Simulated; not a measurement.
# C3H5NSe: single points with varied inputs, part 2 of 2

Gaussian basis; the settings change from run to run.

## 7. MP2/6-31G*

Input file in.yaml:

```yaml
crystal:
  periodic: [false, false, false]
  atoms:
    - {symbol: C, position_ang: [-1.214614, -0.668808, 0.027954]}
    - {symbol: C, position_ang: [-0.075110, 0.191594, 0.482181]}
    - {symbol: N, position_ang: [1.243687, -0.367359, 0.246464]}
    - {symbol: C, position_ang: [1.732979, 0.552288, -0.482844]}
    - {symbol: Se, position_ang: [0.330556, 1.819267, -0.651178]}
    - {symbol: H, position_ang: [-2.169790, -0.159658, 0.166761]}
    - {symbol: H, position_ang: [-1.104676, -0.936011, -1.023919]}
    - {symbol: H, position_ang: [-1.220987, -1.588890, 0.620270]}
    - {symbol: H, position_ang: [-0.175311, 0.523935, 1.517324]}
    - {symbol: H, position_ang: [2.736267, 0.582542, -0.900112]}
basis:
  gaussian: {orbitals: "6-31G*"}
hamiltonian: {xc: {name: HF}}
correlation: {method: mp2}
output: {forces: true}
```

Launch:

```bash
$ dft run in.yaml --threads 4 --pin off --events-out ev --progress --plain --max-ram 10444MiB
```

Standard output:

```text
Functional definition: HF
  name "HF"
  cite "Fock, Z. Phys. 61, 126 (1930) doi:10.1007/BF01340294"
  parent pbe
  exchange = exact_x
  correlation = 0
1062 factors; integrals over basis functions are off by at most 5.6e-4 eV
mean field evaluation 1: about -69942.6800 eV, gradient 3.1e1 eV
mean field evaluation 2: about -69942.7338 eV, gradient 3.1e1 eV
mean field evaluation 4: about -69945.4050 eV, gradient 4.5e0 eV
mean field evaluation 8: about -69945.4894 eV, gradient 5.1e-1 eV
mean field -69945.49209635 eV, -2570.4494237835 hartree, gradient 3.8e-6 eV, S^2 0.000000; 0 other end points of the search recorded, 0 dependent functions left out
13 core orbitals not correlated: weight in the atoms' cores, before any rotation towards them, 1.000 or more for the frozen orbitals, at most 0.000 for the correlated occupied ones
reference -69945.49209635 eV, -2570.4494237835 hartree; 19, 19 occupied and 73, 73 virtual orbitals, 1062 factors
second order -22.29571354 eV of doubles, -0.00000000 eV of singles
the calculation of the forces begins
Total energy: -69967.78780989 eV, -2571.2687761436 hartree
Atom 0 at    -1.214614    -0.668808     0.027954 Å, force    -0.139528    -0.223361    -0.055037 eV/Å
Atom 1 at    -0.075110     0.191594     0.482181 Å, force    -0.093511     0.241789     0.141886 eV/Å
Atom 2 at     1.243687    -0.367359     0.246464 Å, force    -0.149549    -1.393286     0.815886 eV/Å
Atom 3 at     1.732979     0.552288    -0.482844 Å, force     0.501021     0.794972    -0.663110 eV/Å
Atom 4 at     0.330556     1.819267    -0.651178 Å, force    -0.170932     0.504004    -0.254575 eV/Å
Atom 5 at    -2.169790    -0.159658     0.166761 Å, force    -0.053073     0.047326    -0.001547 eV/Å
Atom 6 at    -1.104676    -0.936011    -1.023919 Å, force     0.026467     0.019398    -0.055801 eV/Å
Atom 7 at    -1.220987    -1.588890     0.620270 Å, force     0.012356    -0.026728     0.024048 eV/Å
Atom 8 at    -0.175311     0.523935     1.517324 Å, force     0.014239    -0.009234     0.094676 eV/Å
Atom 9 at     2.736267     0.582542    -0.900112 Å, force     0.052511     0.045120    -0.046426 eV/Å
Dipole moment:    -0.149046     0.000551     0.015559 e Å
```

Run time: 1 s. Hardware: 4 threads of AMD EPYC 9R45, shared host; peak memory 0.26 GiB.

Largest force 1.622 eV/Å, dipole 0.72 D.

## 8. LC-wPBE/6-31G*

Options: multiplicity 3.

Changes to in.yaml since step 7:

```diff
@@ -15,4 +15,3 @@
   gaussian: {orbitals: "6-31G*"}
-hamiltonian: {xc: {name: HF}}
-correlation: {method: mp2}
-output: {forces: true}
+magnetization: {spin_polarized: true, initial_magnetization: 2}
+hamiltonian: {xc: {name: LC-wPBE}}
```

Same command.

Standard output:

```text
Functional definition: LC-wPBE
  name "LC-wPBE"
  cite "Vydrov & Scuseria, J. Chem. Phys. 125, 234109 (2006) doi:10.1063/1.2409292"
  cite "Heyd & Scuseria, J. Chem. Phys. 120, 7274 (2004) doi:10.1063/1.1668634"
  cite "Ernzerhof & Perdew, J. Chem. Phys. 109, 3313 (1998) doi:10.1063/1.476928"
  cite "Perdew, Burke & Ernzerhof, Phys. Rev. Lett. 77, 3865 (1996) doi:10.1103/PhysRevLett.77.3865"
  parent pbe
  parameter omega = 0.4/bohr
  exchange = pbe_x_sr(omega) + exact_x_lr(omega)
  correlation = pbe_c
1261 factors; their error is unknown
356 factors; integrals over basis functions are off by at most 2.7e-5 eV
mean field evaluation 1: about -70000.9616 eV, gradient 3.4e1 eV
mean field evaluation 2: about -69995.5250 eV, gradient 5.0e1 eV
mean field evaluation 4: about -70006.5337 eV, gradient 2.2e0 eV
mean field evaluation 8: about -70006.6224 eV, gradient 5.1e-1 eV
mean field evaluation 16: about -70007.2320 eV, gradient 3.4e-1 eV
mean field evaluation 32: about -70006.9955 eV, gradient 2.0e0 eV
mean field -70007.23231910 eV, -2572.7183351205 hartree, gradient 3.6e-5 eV, S^2 2.019305; 4 other end points of the search recorded, 0 dependent functions left out
reference -70007.23231911 eV, -2572.7183351207 hartree; 33, 31 occupied and 72, 74 virtual orbitals, 1261 factors
Total energy: -70007.23231911 eV, -2572.7183351207 hartree
```

Wall time 2 s (4 threads of AMD EPYC 9R45, shared host); peak memory 0.28 GiB.

⟨S²⟩ 2.019.

## 9. B2PLYP/cc-pVTZ-DK

Set apart from the defaults: atoms shaken by 0.08 Å, high accuracy.

Input file in.yaml:

```yaml
crystal:
  periodic: [false, false, false]
  atoms:
    - {symbol: C, position_ang: [-1.075637, -0.798647, -0.014184]}
    - {symbol: C, position_ang: [-0.177546, 0.182978, 0.646515]}
    - {symbol: N, position_ang: [1.339224, -0.256694, 0.298212]}
    - {symbol: C, position_ang: [1.668912, 0.561692, -0.559866]}
    - {symbol: Se, position_ang: [0.493980, 1.903837, -0.632116]}
    - {symbol: H, position_ang: [-2.164239, -0.144868, 0.212899]}
    - {symbol: H, position_ang: [-1.008981, -0.830354, -0.997118]}
    - {symbol: H, position_ang: [-1.141377, -1.648997, 0.681455]}
    - {symbol: H, position_ang: [-0.253593, 0.522643, 1.538253]}
    - {symbol: H, position_ang: [2.656613, 0.576897, -0.915493]}
basis:
  gaussian: {orbitals: cc-pVTZ-DK}
hamiltonian: {xc: {name: B2PLYP}}
accuracy: high
```

The command is unchanged.

Standard output:

```text
Functional definition: B2PLYP
  name "B2PLYP"
  cite "Grimme, J. Chem. Phys. 124, 034108 (2006) doi:10.1063/1.2148954"
  cite "Becke, Phys. Rev. A 38, 3098 (1988) doi:10.1103/PhysRevA.38.3098"
  cite "Lee, Yang & Parr, Phys. Rev. B 37, 785 (1988) doi:10.1103/PhysRevB.37.785"
  parameter a = 0.53
  parameter c = 0.27
  exchange = (1 - a)*b88_x + a*exact_x
  correlation = (1 - c)*lyp_c + c*(mp2_os + mp2_ss)
4098 factors; integrals over basis functions are off by at most 4.7e-9 eV
mean field evaluation 1: about -70772.3190 eV, gradient 5.5e1 eV
mean field evaluation 2: about -70772.5383 eV, gradient 5.5e1 eV
mean field evaluation 4: about -70779.4761 eV, gradient 1.0e1 eV
mean field evaluation 8: about -70779.7313 eV, gradient 1.1e0 eV
mean field evaluation 16: about -70779.7349 eV, gradient 5.5e-4 eV
mean field -70779.73490643 eV, -2601.1072815839 hartree, gradient 6.1e-8 eV, S^2 0.000000; 0 other end points of the search recorded, 0 dependent functions left out
13 core orbitals not correlated: weight in the atoms' cores, before any rotation towards them, 1.000 or more for the frozen orbitals, at most 0.000 for the correlated occupied ones
reference -70779.73493304 eV, -2601.1072825617 hartree; 19, 19 occupied and 201, 201 virtual orbitals, 4098 factors
second order -31.09638201 eV of doubles, -0.00000000 eV of singles
Total energy: -70788.13095618 eV, -2601.4158307212 hartree
Relativity: scalar
```

It took 8.5 s on 4 threads of AMD EPYC 9R45, shared host; peak memory 1.7 GiB.

## 10. rPW86-PBE/aug-cc-pVTZ

This run has relativity set to scalar, high accuracy, the search for lower states set to light.

Input file in.yaml:

```yaml
crystal:
  periodic: [false, false, false]
  atoms:
    - {symbol: C, position_ang: [-1.214614, -0.668808, 0.027954]}
    - {symbol: C, position_ang: [-0.075110, 0.191594, 0.482181]}
    - {symbol: N, position_ang: [1.243687, -0.367359, 0.246464]}
    - {symbol: C, position_ang: [1.732979, 0.552288, -0.482844]}
    - {symbol: Se, position_ang: [0.330556, 1.819267, -0.651178]}
    - {symbol: H, position_ang: [-2.169790, -0.159658, 0.166761]}
    - {symbol: H, position_ang: [-1.104676, -0.936011, -1.023919]}
    - {symbol: H, position_ang: [-1.220987, -1.588890, 0.620270]}
    - {symbol: H, position_ang: [-0.175311, 0.523935, 1.517324]}
    - {symbol: H, position_ang: [2.736267, 0.582542, -0.900112]}
basis:
  gaussian: {orbitals: aug-cc-pVTZ}
hamiltonian: {xc: {name: rPW86-PBE}, pseudopotentials: {relativity: scalar}}
accuracy: high
scf: {lower_state_search: light}
output: {forces: true}
```

The command is unchanged.

Standard output:

```text
Functional definition: rPW86-PBE
  name "rPW86-PBE"
  cite "Murray, Lee & Langreth, J. Chem. Theory Comput. 5, 2754 (2009) doi:10.1021/ct900365q"
  cite "Perdew, Burke & Ernzerhof, Phys. Rev. Lett. 77, 3865 (1996) doi:10.1103/PhysRevLett.77.3865"
  parent pbe
  exchange = rpw86_x
  correlation = pbe_c
5323 factors; integrals over basis functions are off by at most 4.1e-9 eV
mean field evaluation 1: about -70628.8678 eV, gradient 1.3e2 eV
mean field evaluation 2: about -70148.2777 eV, gradient 3.4e2 eV
mean field evaluation 4: about -70656.8039 eV, gradient 6.6e1 eV
mean field evaluation 8: about -70666.8140 eV, gradient 6.2e-1 eV
mean field evaluation 16: about -70666.8174 eV, gradient 7.9e-4 eV
mean field -70666.81735262 eV, -2596.9576380197 hartree, gradient 2.7e-8 eV, S^2 0.000000; 0 other end points of the search recorded, 0 dependent functions left out
the calculation of the forces begins
reference -70666.81737323 eV, -2596.9576387770 hartree; 32, 32 occupied and 326, 326 virtual orbitals, 5323 factors
Total energy: -70666.81737323 eV, -2596.9576387770 hartree
Relativity: scalar
Atom 0 at    -1.214614    -0.668808     0.027954 Å, force    -0.081759    -0.033887     0.012631 eV/Å
Atom 1 at    -0.075110     0.191594     0.482181 Å, force    -0.138925     0.259656     0.002321 eV/Å
Atom 2 at     1.243687    -0.367359     0.246464 Å, force     0.162103    -0.784675     0.422294 eV/Å
Atom 3 at     1.732979     0.552288    -0.482844 Å, force     0.257007     0.655765    -0.406017 eV/Å
Atom 4 at     0.330556     1.819267    -0.651178 Å, force    -0.031474    -0.018601    -0.003522 eV/Å
Atom 5 at    -2.169790    -0.159658     0.166761 Å, force    -0.077915     0.019732     0.033143 eV/Å
Atom 6 at    -1.104676    -0.936011    -1.023919 Å, force    -0.013694     0.007140    -0.108745 eV/Å
Atom 7 at    -1.220987    -1.588890     0.620270 Å, force    -0.035304    -0.075900     0.050076 eV/Å
Atom 8 at    -0.175311     0.523935     1.517324 Å, force    -0.069149     0.007817     0.024356 eV/Å
Atom 9 at     2.736267     0.582542    -0.900112 Å, force     0.029110    -0.037047    -0.026538 eV/Å
Dipole moment:    -0.192322     0.073766    -0.013142 e Å
```

Wall time 23 s (4 threads of AMD EPYC 9R45, shared host); peak memory 4.4 GiB.

Largest force 0.906 eV/Å, dipole 0.99 D.

## 11. All runs side by side

```
                level  charge  multiplicity  geometry  functions  energy (eV)    time
      RPBE/cc-pVTZ-DK       0             1   relaxed        233   -70803.818  0.95 s
     SVWN5/def2-mTZVP       0             1   relaxed        127   -69898.090   0.5 s
      r2SCAN0/pcseg-2       0             1    scaled        233   -70027.411   1.1 s
    RPBE/ANO-RCC-VTZP       0             1   relaxed        233   -70805.680   1.9 s
          wB97X/6-31G       0             3    shaken         75   -70007.712     7 s
           MP2/6-31G*       0             1   relaxed        105   -69967.788     1 s
       LC-wPBE/6-31G*       0             3   relaxed        105   -70007.232     2 s
    B2PLYP/cc-pVTZ-DK       0             1    shaken        233   -70788.131   8.5 s
rPW86-PBE/aug-cc-pVTZ       0             1   relaxed        358   -70666.817    23 s
```

## 12. Results

This closing draws on all 2 parts.

```
                                         quantity                        value
                                             runs                            9
                                         quickest      SVWN5/def2-mTZVP, 0.5 s
                                          slowest  rPW86-PBE/aug-cc-pVTZ, 23 s
spread of total energies, same state and geometry                     907.6 eV
                  dipole, same state and geometry               0.72 to 0.99 D
```

In words: rPW86-PBE/aug-cc-pVTZ took 46 times as long as SVWN5/def2-mTZVP. The jobs differ in tasks and options as well as level. Total energies at one charge and spin differ by 908 eV between levels, so only differences within one level mean anything. Some of these runs are scalar-relativistic and others not, which shifts the totals of all-electron atoms past neon by several eV an atom and more; core potentials, where a basis has them, take the core out of the total altogether. At the PBE0-D4/def2-TZVP geometry and in the same state, the sound runs without point charges leave forces up to 1.62 eV/Å (MP2/6-31G*).
